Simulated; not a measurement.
**C4H10GeO: one molecule under many settings**

How do the results and run time of C4H10GeO respond when the settings are drawn wide?

Computed with an electronic-structure code, Gaussian basis. Level: the settings change from run to run.

1 further run of the same task is left out (it didn't finish).

### 1 The relaxed structure

The structure was relaxed beforehand with PBE0-D4 in a triple-zeta def2 set.

SMILES `CC(C)(C)[O][GeH]`, 16 atoms, charge 0, spin multiplicity 1.

Atoms are counted from 1 here; the program's logs count them from 0.

Bond lengths: C1–C2 1.521 Å, C1–H7 1.092 Å, C1–H8 1.093 Å, C1–H9 1.092 Å, C2–C3 1.520 Å, C2–C4 1.521 Å, C2–O5 1.434 Å, C3–H10 1.092 Å, C3–H11 1.093 Å, C3–H12 1.092 Å, C4–H13 1.092 Å, C4–H14 1.092 Å, C4–H15 1.093 Å, O5–Ge6 1.774 Å, Ge6–H16 1.619 Å. Angles: C2–C1–H7 110.7°, C2–C1–H8 110.6°, C2–C1–H9 110.2°, H7–C1–H8 108.1°, H7–C1–H9 108.3°, H8–C1–H9 108.9°, C1–C2–C3 110.6°, C1–C2–C4 110.9°, C1–C2–O5 109.6°, C3–C2–C4 110.6°, C3–C2–O5 105.5°, C4–C2–O5 109.6°, C2–C3–H10 110.2°, C2–C3–H11 110.8°, C2–C3–H12 110.2°, H10–C3–H11 108.6°, H10–C3–H12 108.3°, H11–C3–H12 108.6° and more.

Coordinates:

```mol
C4H10GeO
  3D, bonds by distance, orders not assigned

 16 15  0  0  0  0  0  0  0  0999 V2000
   -0.3859   -1.0362    0.8794 C   0  0
    0.2117    0.0835    0.0407 C   0  0
    1.7072   -0.1223   -0.1367 C   0  0
   -0.4792    0.1756   -1.3115 C   0  0
    0.0762    1.3302    0.7363 O   0  0
   -1.3516    2.2244    1.2917 Ge  0  0
   -0.2490   -2.0019    0.3875 H   0  0
   -1.4573   -0.8777    1.0232 H   0  0
    0.1008   -1.0760    1.8565 H   0  0
    2.1357    0.7012   -0.7112 H   0  0
    1.9113   -1.0579   -0.6628 H   0  0
    2.2015   -0.1546    0.8362 H   0  0
   -0.0592    0.9989   -1.8938 H   0  0
   -0.3451   -0.7491   -1.8772 H   0  0
   -1.5513    0.3427   -1.1837 H   0  0
   -2.4889    1.1966    0.7699 H   0  0
  1  2  8  0
  2  3  8  0
  2  4  8  0
  2  5  8  0
  5  6  8  0
  1  7  8  0
  1  8  8  0
  1  9  8  0
  3 10  8  0
  3 11  8  0
  3 12  8  0
  4 13  8  0
  4 14  8  0
  4 15  8  0
  6 16  8  0
M  END
```

### 2 PBE0/def2-TZVPP

Set apart from the defaults: finite nuclei.

The input, in.yaml:

```yaml
crystal:
  periodic: [false, false, false]
  atoms:
    - {symbol: C, position_ang: [-0.385912, -1.036236, 0.879354]}
    - {symbol: C, position_ang: [0.211730, 0.083459, 0.040697]}
    - {symbol: C, position_ang: [1.707205, -0.122255, -0.136699]}
    - {symbol: C, position_ang: [-0.479202, 0.175640, -1.311477]}
    - {symbol: O, position_ang: [0.076155, 1.330194, 0.736269]}
    - {symbol: Ge, position_ang: [-1.351602, 2.224417, 1.291750]}
    - {symbol: H, position_ang: [-0.249003, -2.001926, 0.387508]}
    - {symbol: H, position_ang: [-1.457272, -0.877697, 1.023211]}
    - {symbol: H, position_ang: [0.100838, -1.076006, 1.856530]}
    - {symbol: H, position_ang: [2.135676, 0.701244, -0.711243]}
    - {symbol: H, position_ang: [1.911266, -1.057864, -0.662838]}
    - {symbol: H, position_ang: [2.201534, -0.154578, 0.836154]}
    - {symbol: H, position_ang: [-0.059150, 0.998939, -1.893800]}
    - {symbol: H, position_ang: [-0.345050, -0.749123, -1.877191]}
    - {symbol: H, position_ang: [-1.551303, 0.342675, -1.183713]}
    - {symbol: H, position_ang: [-2.488909, 1.196618, 0.769890]}
basis:
  gaussian: {orbitals: def2-TZVPP, nuclear_model: gaussian}
hamiltonian: {xc: {name: PBE0}}
```

Started as:

```sh
$ dft run in.yaml --threads 4 --pin off --events-out ev --progress --plain --max-ram 11315MiB
```

Output:

```text
Functional definition: PBE0
  name "PBE0"
  cite "Adamo & Barone, J. Chem. Phys. 110, 6158 (1999) doi:10.1063/1.478522"
  cite "Perdew, Burke & Ernzerhof, Phys. Rev. Lett. 77, 3865 (1996) doi:10.1103/PhysRevLett.77.3865"
  parent pbe
  parameter a = 0.25
  parameter kappa = 0.804
  parameter beta = 0.06672455060314922
  exchange = (1 - a)*pbe_x(kappa = kappa, mu = beta*pi^2/3) + a*exact_x
  correlation = pbe_c(beta = beta)
1862 factors; their error is unknown
mean field evaluation 1: about -62849.7555 eV, gradient 8.0e1 eV
mean field evaluation 2: about -62802.4823 eV, gradient 1.6e2 eV
mean field evaluation 4: about -62863.6744 eV, gradient 7.4e0 eV
mean field evaluation 8: about -62863.8119 eV, gradient 2.1e-1 eV
mean field evaluation 16: about -62864.0667 eV, gradient 8.7e-5 eV
mean field -62864.06667093 eV, -2310.2118393618 hartree, gradient 5.3e-5 eV, S^2 0.000000; 0 other end points of the search recorded, 0 dependent functions left out
reference -62864.06670596 eV, -2310.2118406491 hartree; 37, 37 occupied and 306, 306 virtual orbitals, 1862 factors
Total energy: -62864.06670596 eV, -2310.2118406491 hartree
```

Run time: 3.4 s. Hardware: 4 threads of Intel Xeon 6975P-C, shared host; peak memory 0.98 GiB.

### 3 wB97/def2-mTZVPP

Set apart from the defaults: atoms shaken by 0.15 Å, density fitting with def2-universal-jkfit.

The input, in.yaml:

```yaml
crystal:
  periodic: [false, false, false]
  atoms:
    - {symbol: C, position_ang: [-0.590609, -1.260004, 1.070003]}
    - {symbol: C, position_ang: [0.096388, -0.104247, 0.088053]}
    - {symbol: C, position_ang: [1.652985, 0.028488, 0.023199]}
    - {symbol: C, position_ang: [-0.626375, -0.002542, -1.459836]}
    - {symbol: O, position_ang: [-0.281985, 1.203948, 0.899717]}
    - {symbol: Ge, position_ang: [-1.758476, 2.464472, 0.971978]}
    - {symbol: H, position_ang: [-0.418887, -1.850022, 0.307297]}
    - {symbol: H, position_ang: [-1.276588, -1.044605, 1.177598]}
    - {symbol: H, position_ang: [0.085157, -1.056193, 2.005091]}
    - {symbol: H, position_ang: [2.010536, 0.491542, -0.652791]}
    - {symbol: H, position_ang: [1.719888, -1.040688, -0.685829]}
    - {symbol: H, position_ang: [2.072039, 0.289891, 0.724962]}
    - {symbol: H, position_ang: [-0.286004, 1.101153, -2.057843]}
    - {symbol: H, position_ang: [-0.135907, -0.636300, -2.062809]}
    - {symbol: H, position_ang: [-1.572903, 0.441308, -0.968860]}
    - {symbol: H, position_ang: [-2.584387, 1.166959, 0.853262]}
basis:
  gaussian: {orbitals: def2-mTZVPP, fitting: {mean_field: def2-universal-jkfit}}
hamiltonian: {xc: {name: wB97}}
output: {forces: true}
```

Launched as before.

Output (excerpt; [...] marks lines left out):

```text
Functional definition: wB97
  name "wB97"
  cite "Chai & Head-Gordon, J. Chem. Phys. 128, 084106 (2008) doi:10.1063/1.2834918"
  cite "Becke, J. Chem. Phys. 107, 8554 (1997) doi:10.1063/1.475007"
[...]
  # The coefficients of nought are those of the uniform gas.
[...]
      + integral(e_c_pw_opposite_spin*poly(b97_u_opposite, 1, cos1, cos2, cos3, cos4))
823 factors; integrals over basis functions are off by at most 8.8e-1 eV
823 factors; integrals over basis functions are off by at most 2.0e-5 eV
[...]
mean field -62868.05880721 eV, -2310.3585476643 hartree, gradient 4.4e-5 eV, S^2 0.000000; 0 other end points of the search recorded, 0 dependent functions left out
[...]
reference -62868.05879631 eV, -2310.3585472634 hartree; 37, 37 occupied and 149, 149 virtual orbitals, 823 factors
Total energy: -62868.05879631 eV, -2310.3585472634 hartree
[...]
Atom 6 at    -0.418887    -1.850022     0.307297 Å, force     0.714144    -5.455248    -2.347893 eV/Å
Atom 7 at    -1.276588    -1.044605     1.177598 Å, force   -38.012053    11.576554     5.930887 eV/Å
Atom 8 at     0.085157    -1.056193     2.005091 Å, force    -1.282553    -1.638626    -1.817803 eV/Å
Atom 9 at     2.010536     0.491542    -0.652791 Å, force     3.434757     7.540446    -9.443118 eV/Å
Atom 10 at     1.719888    -1.040688    -0.685829 Å, force     1.235426     1.821400     3.135868 eV/Å
Atom 11 at     2.072039     0.289891     0.724962 Å, force     7.853777     3.087629    14.076992 eV/Å
Atom 12 at    -0.286004     1.101153    -2.057843 Å, force    -0.357274    -2.951132     2.207773 eV/Å
Atom 13 at    -0.135907    -0.636300    -2.062809 Å, force    -0.051584    -3.624772    -2.580191 eV/Å
Atom 14 at    -1.572903     0.441308    -0.968860 Å, force     0.089178    -2.405331    -2.184169 eV/Å
Atom 15 at    -2.584387     1.166959     0.853262 Å, force    -1.222632    -0.225666    -0.291550 eV/Å
Dipole moment:    -0.128980     0.054299    -0.224257 e Å
```

Wall time 3.7 s (4 threads of Intel Xeon 6975P-C, shared host).

Largest force 40.817 eV/Å, dipole 1.27 D.

### 4 B2GP-PLYP/pcseg-2

Options: charge -1, multiplicity 2, atoms shaken by 0.03 Å, high accuracy.

The input, in.yaml:

```yaml
crystal:
  periodic: [false, false, false]
  atoms:
    - {symbol: C, position_ang: [-0.399730, -1.040680, 0.832498]}
    - {symbol: C, position_ang: [0.255938, 0.059136, 0.129159]}
    - {symbol: C, position_ang: [1.712267, -0.089514, -0.155668]}
    - {symbol: C, position_ang: [-0.483718, 0.118567, -1.325748]}
    - {symbol: O, position_ang: [0.012864, 1.313944, 0.736602]}
    - {symbol: Ge, position_ang: [-1.326956, 2.200853, 1.317637]}
    - {symbol: H, position_ang: [-0.307379, -2.088655, 0.322144]}
    - {symbol: H, position_ang: [-1.483967, -0.918170, 1.024990]}
    - {symbol: H, position_ang: [0.096891, -1.062403, 1.874166]}
    - {symbol: H, position_ang: [2.200594, 0.729056, -0.705466]}
    - {symbol: H, position_ang: [1.889370, -1.088184, -0.675667]}
    - {symbol: H, position_ang: [2.173109, -0.171879, 0.855162]}
    - {symbol: H, position_ang: [-0.076654, 1.009570, -1.883760]}
    - {symbol: H, position_ang: [-0.368370, -0.743714, -1.859018]}
    - {symbol: H, position_ang: [-1.562328, 0.327003, -1.205464]}
    - {symbol: H, position_ang: [-2.497565, 1.170987, 0.683432]}
basis:
  gaussian: {orbitals: pcseg-2}
total_charge: -1
magnetization: {spin_polarized: true, initial_magnetization: 1}
hamiltonian: {xc: {name: B2GP-PLYP}}
accuracy: high
output: {forces: true}
```

The command is unchanged.

Output (excerpt; [...] marks lines left out):

```text
Functional definition: B2GP-PLYP
  name "B2GP-PLYP"
  cite "Karton, Tarnopolsky, Lamère, Schatz & Martin, J. Phys. Chem. A 112, 12868 (2008) doi:10.1021/jp801805p"
  cite "Becke, Phys. Rev. A 38, 3098 (1988) doi:10.1103/PhysRevA.38.3098"
  cite "Lee, Yang & Parr, Phys. Rev. B 37, 785 (1988) doi:10.1103/PhysRevB.37.785"
[...]
6219 factors; integrals over basis functions are off by at most 2.5e-8 eV
[...]
mean field -62845.00834878 eV, -2309.5114589412 hartree, gradient 1.9e-8 eV, S^2 0.758998; 0 other end points of the search recorded, 0 dependent functions left out
14 core orbitals not correlated: weight in the atoms' cores, before any rotation towards them, 1.000 or more for the frozen orbitals, at most 0.000 for the correlated occupied ones
reference -62845.00837120 eV, -2309.5114597649 hartree; 24, 23 occupied and 295, 296 virtual orbitals, 6219 factors
[...]
Atom 6 at    -0.307379    -2.088655     0.322144 Å, force     0.215046     1.932648     0.874387 eV/Å
Atom 7 at    -1.483967    -0.918170     1.024990 Å, force     0.780666     0.454065    -0.350756 eV/Å
Atom 8 at     0.096891    -1.062403     1.874166 Å, force    -0.812114    -0.504494    -1.349567 eV/Å
Atom 9 at     2.200594     0.729056    -0.705466 Å, force    -0.623182    -0.322807     0.223742 eV/Å
Atom 10 at     1.889370    -1.088184    -0.675667 Å, force    -0.078626     1.345737     0.515560 eV/Å
Atom 11 at     2.173109    -0.171879     0.855162 Å, force     0.222614     0.105110    -0.739059 eV/Å
Atom 12 at    -0.076654     1.009570    -1.883760 Å, force    -0.257208    -1.043387     0.471803 eV/Å
Atom 13 at    -0.368370    -0.743714    -1.859018 Å, force     0.513616    -2.335933    -1.462051 eV/Å
Atom 14 at    -1.562328     0.327003    -1.205464 Å, force     0.603777    -0.175706     0.221619 eV/Å
Atom 15 at    -2.497565     1.170987     0.683432 Å, force     0.117137     0.339151     0.236774 eV/Å
Dipole moment:     0.689050    -0.938699    -0.519154 e Å
```

It took 3.3 min on 4 threads of Intel Xeon 6975P-C, shared host; peak memory 5.3 GiB.

Largest force 5.515 eV/Å, ⟨S²⟩ 0.759.

### 5 BHLYP/6-31G

This run has multiplicity 3, a point charge of -1.00 e beside it, high accuracy.

The input, in.yaml:

```yaml
crystal:
  periodic: [false, false, false]
  atoms:
    - {symbol: C, position_ang: [-0.385912, -1.036236, 0.879354]}
    - {symbol: C, position_ang: [0.211730, 0.083459, 0.040697]}
    - {symbol: C, position_ang: [1.707205, -0.122255, -0.136699]}
    - {symbol: C, position_ang: [-0.479202, 0.175640, -1.311477]}
    - {symbol: O, position_ang: [0.076155, 1.330194, 0.736269]}
    - {symbol: Ge, position_ang: [-1.351602, 2.224417, 1.291750]}
    - {symbol: H, position_ang: [-0.249003, -2.001926, 0.387508]}
    - {symbol: H, position_ang: [-1.457272, -0.877697, 1.023211]}
    - {symbol: H, position_ang: [0.100838, -1.076006, 1.856530]}
    - {symbol: H, position_ang: [2.135676, 0.701244, -0.711243]}
    - {symbol: H, position_ang: [1.911266, -1.057864, -0.662838]}
    - {symbol: H, position_ang: [2.201534, -0.154578, 0.836154]}
    - {symbol: H, position_ang: [-0.059150, 0.998939, -1.893800]}
    - {symbol: H, position_ang: [-0.345050, -0.749123, -1.877191]}
    - {symbol: H, position_ang: [-1.551303, 0.342675, -1.183713]}
    - {symbol: H, position_ang: [-2.488909, 1.196618, 0.769890]}
basis:
  gaussian: {orbitals: 6-31G, point_charges: [{charge: -1.00, position_ang: [5.088, -0.214, 0.306]}]}
magnetization: {spin_polarized: true, initial_magnetization: 2}
hamiltonian: {xc: {name: BHLYP}}
accuracy: high
```

Launched as before.

Output:

```text
Functional definition: BHLYP
  name "BHLYP"
  cite "Becke, J. Chem. Phys. 98, 1372 (1993) doi:10.1063/1.464304"
  cite "Becke, Phys. Rev. A 38, 3098 (1988) doi:10.1103/PhysRevA.38.3098"
  cite "Lee, Yang & Parr, Phys. Rev. B 37, 785 (1988) doi:10.1103/PhysRevB.37.785"
  parameter a = 0.5
  exchange = (1 - a)*b88_x + a*exact_x
  correlation = lyp_c
2314 factors; integrals over basis functions are off by at most 7.4e-9 eV
mean field evaluation 1: about -62851.8901 eV, gradient 3.8e1 eV
mean field evaluation 2: about -62839.1679 eV, gradient 6.4e1 eV
mean field evaluation 4: about -62858.3462 eV, gradient 2.8e0 eV
mean field evaluation 8: about -62858.4858 eV, gradient 4.6e-1 eV
mean field evaluation 16: about -62858.4915 eV, gradient 2.1e-3 eV
mean field evaluation 32: about -62858.4915 eV, gradient 5.6e-8 eV
mean field -62858.49153914 eV, -2310.0069570476 hartree, gradient 2.9e-8 eV, S^2 2.008291; 0 other end points of the search recorded, 0 dependent functions left out
reference -62858.49156774 eV, -2310.0069580986 hartree; 38, 36 occupied and 56, 58 virtual orbitals, 2314 factors
Total energy: -62858.49156774 eV, -2310.0069580986 hartree
```

It took 5.5 s on 4 threads of Intel Xeon 6975P-C, shared host.

⟨S²⟩ 2.008.

(Part 1 of 2 ends here.)
